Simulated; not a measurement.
**C3S7O: short molecular dynamics**

Aim: for C3S7O, run short molecular dynamics at set temperatures.

Method: DFT PBEsol, scalar-relativistic, plane waves, PAW.

1 further run of the same task is left out (it didn't finish).

### 1 Starting point

The structure is triclinic, space group P-1 (No. 2). The conventional cell has a = 4.335 Å, b = 9.044 Å, c = 11.866 Å, α = 101.75°, β = 97.29°, γ = 92.05°. Around C (site symmetry 1) lie 1 C at 1.37 Å. Around C (site symmetry 1) lie 1 O at 1.21 Å. Around S (site symmetry 1) lie 1 C at 1.76 Å. Around S (site symmetry 1) lie 2 S at 2.06 to 2.07 Å. Around S (site symmetry 1) lie 2 S at 2.06 Å. Only part of the 11 independent sites is listed.

Coordinates:

```cif
data_structure
_symmetry_space_group_name_H-M 'P-1'
_symmetry_Int_Tables_number 2
_cell_length_a 4.3349
_cell_length_b 9.0443
_cell_length_c 11.8665
_cell_angle_alpha 101.755
_cell_angle_beta 97.291
_cell_angle_gamma 92.048
_cell_volume 450.89
loop_
_atom_site_label
_atom_site_type_symbol
_atom_site_symmetry_multiplicity
_atom_site_Wyckoff_symbol
_atom_site_fract_x
_atom_site_fract_y
_atom_site_fract_z
_atom_site_occupancy
C1 C 2 i 0.31313 0.64788 0.20947 1
C2 C 2 i 0.35927 0.71906 0.32409 1
C3 C 2 i 0.65945 0.46888 0.31536 1
S1 S 2 i 0.18481 0.88319 0.38581 1
S2 S 2 i 0.41858 0.05789 0.33792 1
S3 S 2 i 0.16919 0.07206 0.18039 1
S4 S 2 i 0.31287 0.89116 0.06741 1
S5 S 2 i 0.07468 0.70448 0.09688 1
S6 S 2 i 0.48627 0.47781 0.17240 1
S7 S 2 i 0.58786 0.63186 0.41930 1
O1 O 2 i 0.81298 0.36723 0.33854 1
```

It goes back to an entry of the Materials Project, which need not be the stable form.

This cell was relaxed beforehand with the same method: volume 20.49 Å³/atom, gap on the mesh 1.75 eV.

### 2 The perfect supercell on the trajectory's mesh

input.yaml reads:

```yaml
crystal:
  lattice:
    - [4.3328607945, -0.1324812529, -0.0025677638]
    - [-0.0468709536, 9.0439259192, -0.0626489101]
    - [1.5899783739, 2.5054241993, 11.4894707257]
  atoms:
    - { symbol: C, position: [0.6868721687, 0.3521193086, 0.2094688228] }
    - { symbol: C, position: [0.3131278313, 0.6478806914, 0.7905311772] }
    - { symbol: C, position: [0.6407320112, 0.280942165, 0.324090811] }
    - { symbol: C, position: [0.3592679888, 0.719057835, 0.675909189] }
    - { symbol: C, position: [0.3405469872, 0.5311238502, 0.3153607] }
    - { symbol: C, position: [0.6594530128, 0.4688761498, 0.6846393] }
    - { symbol: S, position: [0.8151906793, 0.1168122555, 0.385805351] }
    - { symbol: S, position: [0.1848093207, 0.8831877445, 0.614194649] }
    - { symbol: S, position: [0.5814213024, 0.9421076089, 0.3379234691] }
    - { symbol: S, position: [0.4185786976, 0.0578923911, 0.6620765309] }
    - { symbol: S, position: [0.8308095948, 0.9279412185, 0.1803899408] }
    - { symbol: S, position: [0.1691904052, 0.0720587815, 0.8196100592] }
    - { symbol: S, position: [0.687126056, 0.1088378716, 0.0674121848] }
    - { symbol: S, position: [0.312873944, 0.8911621284, 0.9325878152] }
    - { symbol: S, position: [0.9253214644, 0.2955240703, 0.0968812891] }
    - { symbol: S, position: [0.0746785356, 0.7044759297, 0.9031187109] }
    - { symbol: S, position: [0.5137326513, 0.5221924002, 0.1724023124] }
    - { symbol: S, position: [0.4862673487, 0.4778075998, 0.8275976876] }
    - { symbol: S, position: [0.4121398899, 0.368138404, 0.4192997668] }
    - { symbol: S, position: [0.5878601101, 0.631861596, 0.5807002332] }
    - { symbol: O, position: [0.1870162964, 0.6327651374, 0.3385379363] }
    - { symbol: O, position: [0.8129837036, 0.3672348626, 0.6614620637] }
  symmetry: { detect: false }
basis:
  ecutwfc: 420
kpoints:
  mp_grid: { grid: [4, 2, 1], shift: [0.5, 0.5, 0.0] }
hamiltonian:
  xc: pbesol
scf:
  occupations: { method: gaussian, width: 0.02 }
output:
  forces: true
  stress: true
  eigenvalues: true
```

Run with:

```
dft run input.yaml --threads 4 --pin off --max-ram 9216MiB --backend cpu --events-out ev --progress --plain --runs-dir out
```

The program printed, shortened:

```text
Warning: RAYON_NUM_THREADS=4 ignored (pool sized by the plan → 4); use --threads N
[...]
Pseudopotentials: kind: paw
Pseudopotential: C, paw, valence charge 4, recommended cutoff 420 eV (normal), C.paw
Pseudopotential: S, paw, valence charge 6, recommended cutoff 420 eV (normal), S.paw
Pseudopotential: O, paw, valence charge 6, recommended cutoff 420 eV (normal), O.paw
Functional definition: PBEsol
[...]
Crystal: 22 atoms, lattice volume = 450.886 Å³
Basis set: ecut = 420 eV, 8793 PW (Γ), exchange–correlation on 60×128×160 points (8 copies of the dense FFT grid, shifted against one another)
Bands: 82, of which v1, the nominal top of the filled ones, is band 60 counted from 1 (59 counted from 0)
Symmetry: 1 space group operations
[...]
Free energy (F): -14984.788899 eV
[...]
E sigma→0 (E₀):  -14984.788899 eV
Fermi energy:    3.782018 eV
[...]
--- Forces (eV/Å), atoms counted from 1 ---
  atom   1  C     -0.00022131     0.00361173    -0.00663801
  atom   2  C      0.00022063    -0.00361241     0.00664272
  atom   3  C      0.00413452    -0.00372011     0.00921255
  atom   4  C     -0.00413423     0.00371848    -0.00920827
  atom   5  C     -0.00015193    -0.00159635    -0.00307847
  atom   6  C      0.00015140     0.00159709     0.00307859
  atom   7  S      0.00397666    -0.00160698     0.00064730
  atom   8  S     -0.00397815     0.00160986    -0.00064876
[...]
--- Stress (GPa, compression-positive) ---
       -0.011492       0.001222       0.006722
        0.001222      -0.048439       0.008749
        0.006722       0.008749       0.017188
  P = ⅓ Tr σ = -0.0142 GPa (-0.142 kbar)
--- Band table (eV) ---
[...]
```

It took 5.2 s on 4 threads of Arm Neoverse V1, shared host; peak memory 0.93 GiB.

### 3 A trajectory at 3800 K

134 steps of 2 fs with a Langevin thermostat, velocities drawn for 3800 K, at 1.10 times the reference volume.

Changes to input.yaml since step 2:

```diff
@@ -2,5 +2,5 @@
   lattice:
-    - [4.3328607945, -0.1324812529, -0.0025677638]
-    - [-0.0468709536, 9.0439259192, -0.0626489101]
-    - [1.5899783739, 2.5054241993, 11.4894707257]
+    - [4.4727260412, -0.136757763, -0.0026506515]
+    - [-0.0483839534, 9.335864892, -0.0646712241]
+    - [1.6413030593, 2.5862995817, 11.8603521673]
   atoms:
@@ -28,3 +28,2 @@
     - { symbol: O, position: [0.8129837036, 0.3672348626, 0.6614620637] }
-  symmetry: { detect: false }
 basis:
@@ -36,3 +35,5 @@
 scf:
-  occupations: { method: gaussian, width: 0.02 }
+  occupations: { method: fermi_dirac, width: 0.3275 }
+  lower_state_search: "off"
+  convergence: { dr2_threshold: 1.0e-07 }
 output:
@@ -40,2 +41,9 @@
   stress: true
-  eigenvalues: true
+md:
+  timestep: 2.0
+  n_steps: 134
+  ensemble: nvt_langevin
+  temperature: 3800.0
+  initial_velocities: maxwell_boltzmann
+  seed: 75554
+  friction: 0.02
```

Run with:

```
dft run input.yaml --threads 4 --pin off --max-ram 9216MiB --backend cpu --events-out ev --progress --plain --runs-dir out
```

The program printed, shortened:

```text
Warning: md: disabling space-group detection — thermal motion breaks the input geometry's symmetry, so no spatial operation reduces the k-mesh or symmetrises the density; time reversal is kept, so that k and −k are solved as one point where they differ and the mesh holds both, and exact [...]
Warning: output.stress: scf.convergence.dr2_threshold = 1e-7 eV (the SCF's general default) is looser than the 2.2e-9 eV advised for a printed stress (1e-10 eV for each atom of the cell: 22). What an SCF threshold leaves in a stress goes as its square root, and in the free energy as the [...]
Warning: RAYON_NUM_THREADS=4 ignored (pool sized by the plan → 4); use --threads N
[...]
k-points: 4 of 8 (time reversal used)
[...]
SCF iter   1: F=—  HF=-14983.975273 eV  |F-HF|=—  |Δ(HF+E_count)|=         —  Δρ=5.43e-3  dr2=1.54e-1  ethr=1.77e-3  ⟨swp⟩=7.0  Hψ=1474  notcnv=0
[...]
SCF 1, on 82 bands, converged in 9 iterations: F = -14983.944205 eV; the run's SCF on all bands comes behind
Bands: 93, of which v1, the nominal top of the filled ones, is band 60 counted from 1 (59 counted from 0)
[...]
NSCF: frozen V_eff on 4 k-points
md step     0: t =     0.00 fs  T =  3627.3 K  F+E_penalty+E_count = -14983.94420478 eV  E_kin = 10.314948 eV  P_inst = -4.0623 GPa  (12 SCF iters)
[...]
md step     1: t =     2.00 fs  T =  3305.0 K  F+E_penalty+E_count = -14983.62634756 eV  E_kin = 9.398514 eV  P_inst = -3.8865 GPa  (8 SCF iters)
[...]
SCF iter   7: F=—  HF=-14982.830646 eV  |F-HF|=—  |Δ(HF+E_count)|=   1.23e-7  Δρ=9.76e-6  dr2=2.90e-7  ethr=4.24e-9  ⟨swp⟩=2.5  Hψ=604  notcnv=0
```

### 4 The output, continued: dynamics (nvt_langevin) at 3800 K, volume x 1.1

The log, continued, shortened:

```text
SCF iter   8: F=-14982.830646 eV  HF=-14982.830646 eV  |F-HF|=7.69e-9  |Δ(HF+E_count)|=   1.01e-7  Δρ=3.10e-6  dr2=3.36e-8  ethr=8.33e-11  ⟨swp⟩=4.0  Hψ=1085  notcnv=0
[...]
md step     2: t =     4.00 fs  T =  3090.4 K  F+E_penalty+E_count = -14982.83064588 eV  E_kin = 8.788215 eV  P_inst = -2.9053 GPa  (8 SCF iters)
[...]
md step    74: t =   148.00 fs  T =  2508.9 K  F+E_penalty+E_count = -14974.60993432 eV  E_kin = 7.134714 eV  P_inst = 1.6343 GPa  (7 SCF iters)
[...]
md step    96: t =   192.00 fs  T =  2984.5 K  F+E_penalty+E_count = -14975.00935775 eV  E_kin = 8.487077 eV  P_inst = 2.8416 GPa  (7 SCF iters)
md step    97: t =   194.00 fs  T =  3142.5 K  F+E_penalty+E_count = -14975.33688636 eV  E_kin = 8.936261 eV  P_inst = 0.9203 GPa  (6 SCF iters)
```

### 5 More of the same log: dynamics (nvt_langevin) at 3800 K, volume x 1.1

The log, continued, shortened:

```text
md step    98: t =   196.00 fs  T =  3768.8 K  F+E_penalty+E_count = -14975.05308244 eV  E_kin = 10.717421 eV  P_inst = 0.0505 GPa  (7 SCF iters)
[...]
md step   107: t =   214.00 fs  T =  2947.5 K  F+E_penalty+E_count = -14970.66580899 eV  E_kin = 8.381985 eV  P_inst = 1.3686 GPa  (7 SCF iters)
[...]
md step   116: t =   232.00 fs  T =  3158.7 K  F+E_penalty+E_count = -14971.05828779 eV  E_kin = 8.982399 eV  P_inst = 2.0548 GPa  (7 SCF iters)
[...]
  atom   7  S     -0.67633442     1.44368362     0.57374112
  atom   8  S      0.33038372    -1.29219979     0.65663204
[...]
--- Stress (GPa, compression-positive) ---
        2.025342      -0.893753      -0.578265
       -0.893752       2.833499      -1.645422
       -0.578264      -1.645421       2.288514
  P = ⅓ Tr σ = 2.3825 GPa (23.825 kbar)
--- Band table (eV) ---
[...]
--- MD trajectory: 134 steps, t = 0.0 → 268.0 fs ---
  final state: T = 3505.4 K   F+E_penalty+E_count = -14973.30341486 eV   E_kin = 9.968246 eV
```

Run time: 12 min. Hardware: 4 threads of Arm Neoverse V1, shared host; peak memory 1.2 GiB.

### 6 Along the run

Every 7 steps (energy changes from step 0; pressure with its kinetic part):

```csv
time (fs),T (K),potential (meV/atom),pressure (GPa)
0.0,3627,0.0,-4.1
14.0,2575,175.4,0.0
28.0,3326,166.3,1.9
42.0,3398,176.5,2.9
56.0,2423,249.9,0.2
70.0,2551,323.6,0.6
84.0,3650,254.2,2.0
98.0,4280,257.8,2.8
112.0,3143,294.5,4.5
126.0,3063,348.4,2.0
140.0,3072,405.9,1.6
154.0,2707,400.6,0.9
168.0,3168,376.2,5.4
182.0,1955,473.9,7.5
196.0,3769,404.1,0.1
210.0,2976,561.8,1.3
224.0,3270,545.2,1.3
238.0,3832,591.6,4.1
252.0,3448,496.6,3.6
266.0,3345,490.4,5.3
```

Frames as positions (Å) and forces (eV/Å):

```xyz
22
Lattice="4.473 -0.137 -0.003 -0.048 9.336 -0.065 1.641 2.586 11.860" Properties=species:S:1:pos:R:3:forces:R:3 pbc="T T T" time_fs=178.0 T_K=2405
C     3.652    4.240    2.879   -1.382    2.102    3.575
C     3.122    8.376    9.639    3.495   -1.154   -3.243
C     3.845    3.760    4.187   -0.120   -1.410    1.812
C     2.325    8.949    8.719    1.820   -3.889   -1.605
C     2.201    6.057    4.155   -0.394   -0.710    4.160
C     3.784    6.820    6.870    0.607   -1.778    0.713
S     4.904    2.315    4.389   -1.563    2.174    0.151
S     1.402   10.157    8.233   -3.626    2.098    0.258
S     4.022    8.492    3.414   -1.906   -1.895    3.214
S     2.999    2.053    7.965   -0.195    0.606   -4.459
S     5.217    9.184    2.200    2.848    0.230   -1.419
S     3.828    2.598    9.490    1.676    1.446    3.769
S     4.079    1.138    1.479   -1.082    1.516   -1.899
S     4.137    9.892   11.610    2.530    2.542    1.272
S     3.861    3.437    1.563    1.176   -1.396   -4.299
S     2.812    8.667   11.172   -3.234   -1.143    4.060
S     2.757    5.863    2.658    1.051   -1.168   -2.262
S     4.800    7.726    9.225   -2.517   -0.567    0.178
S     2.689    4.381    5.471    0.718   -0.711   -3.451
S     2.504    8.097    7.029    1.740   -1.625   -1.041
O     1.730    6.973    4.765   -0.175    0.016   -0.626
O     4.286    5.730    6.615   -1.468    4.717    1.142
22
Lattice="4.473 -0.137 -0.003 -0.048 9.336 -0.065 1.641 2.586 11.860" Properties=species:S:1:pos:R:3:forces:R:3 pbc="T T T" time_fs=268.0 T_K=3505
C     3.810    4.331    2.555    0.933    5.521   -5.615
C     3.237    8.497    9.567    1.593   -0.446   -0.416
C     3.552    3.866    3.703    0.707   -6.541    4.144
C     2.874    8.984    8.405   -4.066    2.957   -3.260
C     2.111    5.810    4.073    1.831    6.778   -0.771
C     4.015    5.938    6.600   -0.035   -1.350    0.221
S     4.243    2.170    4.057   -0.676    1.444    0.574
S     1.324   10.164    8.232    0.330   -1.292    0.657
S     4.926    8.147    3.220   -0.205    1.688   -1.035
S     3.124    2.270    6.714    0.765    0.285    1.609
S     5.135    9.713    1.951    0.499   -1.276    0.646
S     3.686    2.592    8.682   -0.049   -0.308   -1.727
S     3.790    2.140    1.212   -1.909   -3.998   -1.018
S     4.486   10.323   12.009   -1.074   -0.706   -1.597
S     4.664    3.776    0.961    0.435    2.178    2.275
S     2.987    9.026   11.089   -0.989    2.144    4.508
S     2.987    5.897    2.380   -0.441   -0.320    0.411
S     4.707    7.800    9.458    3.219   -1.634   -0.257
S     2.237    4.301    4.678   -0.563   -1.500    2.009
S     3.047    9.063    6.768   -0.272    0.840    0.254
O     2.022    7.007    4.622   -0.944   -4.330   -1.252
O     4.127    7.054    6.485    0.912   -0.133   -0.362
```

Pair distribution functions g(r) over the second half, up to half the cell's height:

```csv
r (Å),C-O,C-C,C-S,S-S
1.05,3.5,0.0,0.0,0.0
1.15,21.9,0.0,0.0,0.0
1.25,19.8,1.6,0.0,0.0
1.35,1.1,8.5,0.0,0.0
1.45,0.0,9.2,0.3,0.0
1.55,0.0,2.1,1.6,0.0
1.65,0.0,0.5,3.2,0.1
1.75,0.0,0.0,4.9,0.3
1.85,0.0,0.0,3.1,0.7
1.95,0.0,0.0,1.9,0.8
2.05,0.0,0.0,0.5,0.7
2.15,0.8,0.0,0.3,1.1
```

### 7 The last frame on a finer mesh

input.yaml reads:

```yaml
crystal:
  lattice:
    - [4.4727260412, -0.136757763, -0.0026506515]
    - [-0.0483839534, 9.335864892, -0.0646712241]
    - [1.6413030593, 2.5862995817, 11.8603521673]
  atoms:
    - { symbol: C, position: [0.7764846203, 0.4149264749, 0.2178408052] }
    - { symbol: C, position: [0.4338582044, 0.6919199955, 0.8105042447] }
    - { symbol: C, position: [0.6825453756, 0.3370849592, 0.3141823384] }
    - { symbol: C, position: [0.3892827818, 0.7705569106, 0.7129568435] }
    - { symbol: C, position: [0.3506534101, 0.5314988613, 0.3463568908] }
    - { symbol: C, position: [0.6978473019, 0.4913610056, 0.5592778922] }
    - { symbol: S, position: [0.8243638259, 0.1495137051, 0.3430277374] }
    - { symbol: S, position: [0.0490950406, 0.8957413717, 0.6990089606] }
    - { symbol: S, position: [0.0088823517, 0.8109426043, 0.2761642736] }
    - { symbol: S, position: [0.4914098729, 0.0933751161, 0.566708964] }
    - { symbol: S, position: [0.0964354435, 0.0092444988, 0.1702415312] }
    - { symbol: S, position: [0.5560777744, 0.0828736677, 0.7325649576] }
    - { symbol: S, position: [0.8116100845, 0.2124238276, 0.1035489627] }
    - { symbol: S, position: [0.6387451628, 0.833325168, 0.017242401] }
    - { symbol: S, position: [0.0165047633, 0.3962016524, 0.0834334914] }
    - { symbol: S, position: [0.331064435, 0.7115554692, 0.9389224062] }
    - { symbol: S, position: [0.5993195316, 0.5839187434, 0.2039630167] }
    - { symbol: S, position: [0.7650750323, 0.6248310886, 0.8010545241] }
    - { symbol: S, position: [0.3584293827, 0.3561400988, 0.3964104098] }
    - { symbol: S, position: [0.4789644427, 0.8184580137, 0.575171819] }
    - { symbol: O, position: [0.3148253123, 0.6461765199, 0.3933328927] }
    - { symbol: O, position: [0.7275038938, 0.6137704256, 0.5502532752] }
basis:
  ecutwfc: 420
kpoints:
  mp_grid: { grid: [6, 4, 4] }
hamiltonian:
  xc: pbesol
scf:
  occupations: { method: fermi_dirac, width: 0.3275 }
output:
  forces: true
  stress: true
  eigenvalues: true
  populations: true
```

Run with:

```
dft run input.yaml --threads 4 --pin off --max-ram 9216MiB --backend cpu --events-out ev --progress --plain --runs-dir out
```

The program printed, shortened:

```text
Warning: RAYON_NUM_THREADS=4 ignored (pool sized by the plan → 4); use --threads N
band count auto-derived: 93 (N_el = 120.0; filled up to band 60; 82 by the electrons, moments and atoms)
[...]
[... 3 set-up lines as earlier in the session ...]
[...]
     2      C      4.2153
     3      C      4.1712
     4      C      3.9828
     5      C      3.7880
     6      S      6.0475
     7      S      5.8591
     8      S      5.9628
     9      S      5.8814
    10      S      5.8467
    11      S      6.0417
    12      S      5.9172
    13      S      6.1672
    14      S      5.6400
    15      S      5.6051
    16      S      5.6381
    17      S      5.8575
    18      S      5.3673
    19      S      5.5408
    20      O      6.3638
    21      O      6.0692
  spilling = 0.012822 (of n_electrons = 120.000000)
```

Run time: 97 s. Hardware: 4 threads of Arm Neoverse V1, shared host; peak memory 2.2 GiB.

By site:

```csv
atom,Löwdin electrons
C1,4.21
C2,4.29
C3,4.22
C4,4.17
C5,3.98
C6,3.79
S7,6.05
S8,5.86
S9,5.96
S10,5.88
S11,5.85
S12,6.04
S13,5.92
S14,6.17
S15,5.64
S16,5.61
S17,5.64
S18,5.86
S19,5.37
S20,5.54
O21,6.36
O22,6.07
```

The Löwdin counts miss 1.54 of the 120 electrons, which the atomic orbitals do not span, so they are no charges.

Against the trajectory's mesh the free energy moves by +0.6 meV/atom and the forces by up to 0.031 eV/Å.

### 8 Molecular dynamics, 1200 K

127 steps of 2 fs with a Langevin thermostat, velocities drawn for 1200 K, at 1.06 times the reference volume. The positions go on from an earlier stage's last frame.

input.yaml reads:

```yaml
crystal:
  lattice:
    - [4.4178404238, -0.1350795842, -0.0026181248]
    - [-0.0477902253, 9.2213028322, -0.063877632]
    - [1.6211623374, 2.5545626392, 11.7148116748]
  atoms:
    - { symbol: C, position: [0.7764846203, 0.4149264749, 0.2178408052] }
    - { symbol: C, position: [0.4338582044, 0.6919199955, 0.8105042447] }
    - { symbol: C, position: [0.6825453756, 0.3370849592, 0.3141823384] }
    - { symbol: C, position: [0.3892827818, 0.7705569106, 0.7129568435] }
    - { symbol: C, position: [0.3506534101, 0.5314988613, 0.3463568908] }
    - { symbol: C, position: [0.6978473019, 0.4913610056, 0.5592778922] }
    - { symbol: S, position: [0.8243638259, 0.1495137051, 0.3430277374] }
    - { symbol: S, position: [0.0490950406, 0.8957413717, 0.6990089606] }
    - { symbol: S, position: [1.0088823517, 0.8109426043, 0.2761642736] }
    - { symbol: S, position: [0.4914098729, 0.0933751161, 0.566708964] }
    - { symbol: S, position: [1.0964354435, 1.0092444988, 0.1702415312] }
    - { symbol: S, position: [0.5560777744, 0.0828736677, 0.7325649576] }
    - { symbol: S, position: [0.8116100845, 0.2124238276, 0.1035489627] }
    - { symbol: S, position: [0.6387451628, 0.833325168, 1.017242401] }
    - { symbol: S, position: [1.0165047633, 0.3962016524, 0.0834334914] }
    - { symbol: S, position: [0.331064435, 0.7115554692, 0.9389224062] }
    - { symbol: S, position: [0.5993195316, 0.5839187434, 0.2039630167] }
    - { symbol: S, position: [0.7650750323, 0.6248310886, 0.8010545241] }
    - { symbol: S, position: [0.3584293827, 0.3561400988, 0.3964104098] }
    - { symbol: S, position: [0.4789644427, 0.8184580137, 0.575171819] }
    - { symbol: O, position: [0.3148253123, 0.6461765199, 0.3933328927] }
    - { symbol: O, position: [0.7275038938, 0.6137704256, 0.5502532752] }
basis:
  ecutwfc: 420
kpoints:
  mp_grid: { grid: [4, 2, 1], shift: [0.5, 0.5, 0.0] }
hamiltonian:
  xc: pbesol
scf:
  occupations: { method: fermi_dirac, width: 0.1034 }
  lower_state_search: "off"
  convergence: { dr2_threshold: 1.0e-07 }
output:
  forces: true
  stress: true
md:
  timestep: 2.0
  n_steps: 127
  ensemble: nvt_langevin
  temperature: 1200.0
  initial_velocities: maxwell_boltzmann
  seed: 75555
  friction: 0.02
```

Run with:

```
dft run input.yaml --threads 4 --pin off --max-ram 9216MiB --backend cpu --events-out ev --progress --plain --runs-dir out
```

The program printed, shortened:

```text
Warning: md: disabling space-group detection — thermal motion breaks the input geometry's symmetry, so no spatial operation reduces the k-mesh or symmetrises the density; time reversal is kept, so that k and −k are solved as one point where they differ and the mesh holds both, and exact [...]
Warning: output.stress: scf.convergence.dr2_threshold = 1e-7 eV (the SCF's general default) is looser than the 2.2e-9 eV advised for a printed stress (1e-10 eV for each atom of the cell: 22). What an SCF threshold leaves in a stress goes as its square root, and in the free energy as the [...]
Warning: RAYON_NUM_THREADS=4 ignored (pool sized by the plan → 4); use --threads N
[...]
[... 1 set-up line as earlier in the session ...]
[...]
md step     0: t =     0.00 fs  T =  1145.5 K  F+E_penalty+E_count = -14971.49497946 eV  E_kin = 3.257352 eV  P_inst = 5.3004 GPa  (10 SCF iters)
[...]
md step     8: t =    16.00 fs  T =  1784.9 K  F+E_penalty+E_count = -14973.47675039 eV  E_kin = 5.075814 eV  P_inst = 0.6813 GPa  (8 SCF iters)
[...]
md step    16: t =    32.00 fs  T =  1549.3 K  F+E_penalty+E_count = -14973.91489269 eV  E_kin = 4.405678 eV  P_inst = 2.9960 GPa  (9 SCF iters)
[...]
md step    24: t =    48.00 fs  T =  1753.9 K  F+E_penalty+E_count = -14974.61792715 eV  E_kin = 4.987475 eV  P_inst = 4.3273 GPa  (8 SCF iters)
[...]
md step    31: t =    62.00 fs  T =  1570.7 K  F+E_penalty+E_count = -14973.90380942 eV  E_kin = 4.466632 eV  P_inst = 2.4153 GPa  (8 SCF iters)
md step    32: t =    64.00 fs  T =  1490.4 K  F+E_penalty+E_count = -14974.03976647 eV  E_kin = 4.238406 eV  P_inst = 2.0696 GPa  (8 SCF iters)
```

(Part 1 of 3 ends here.)
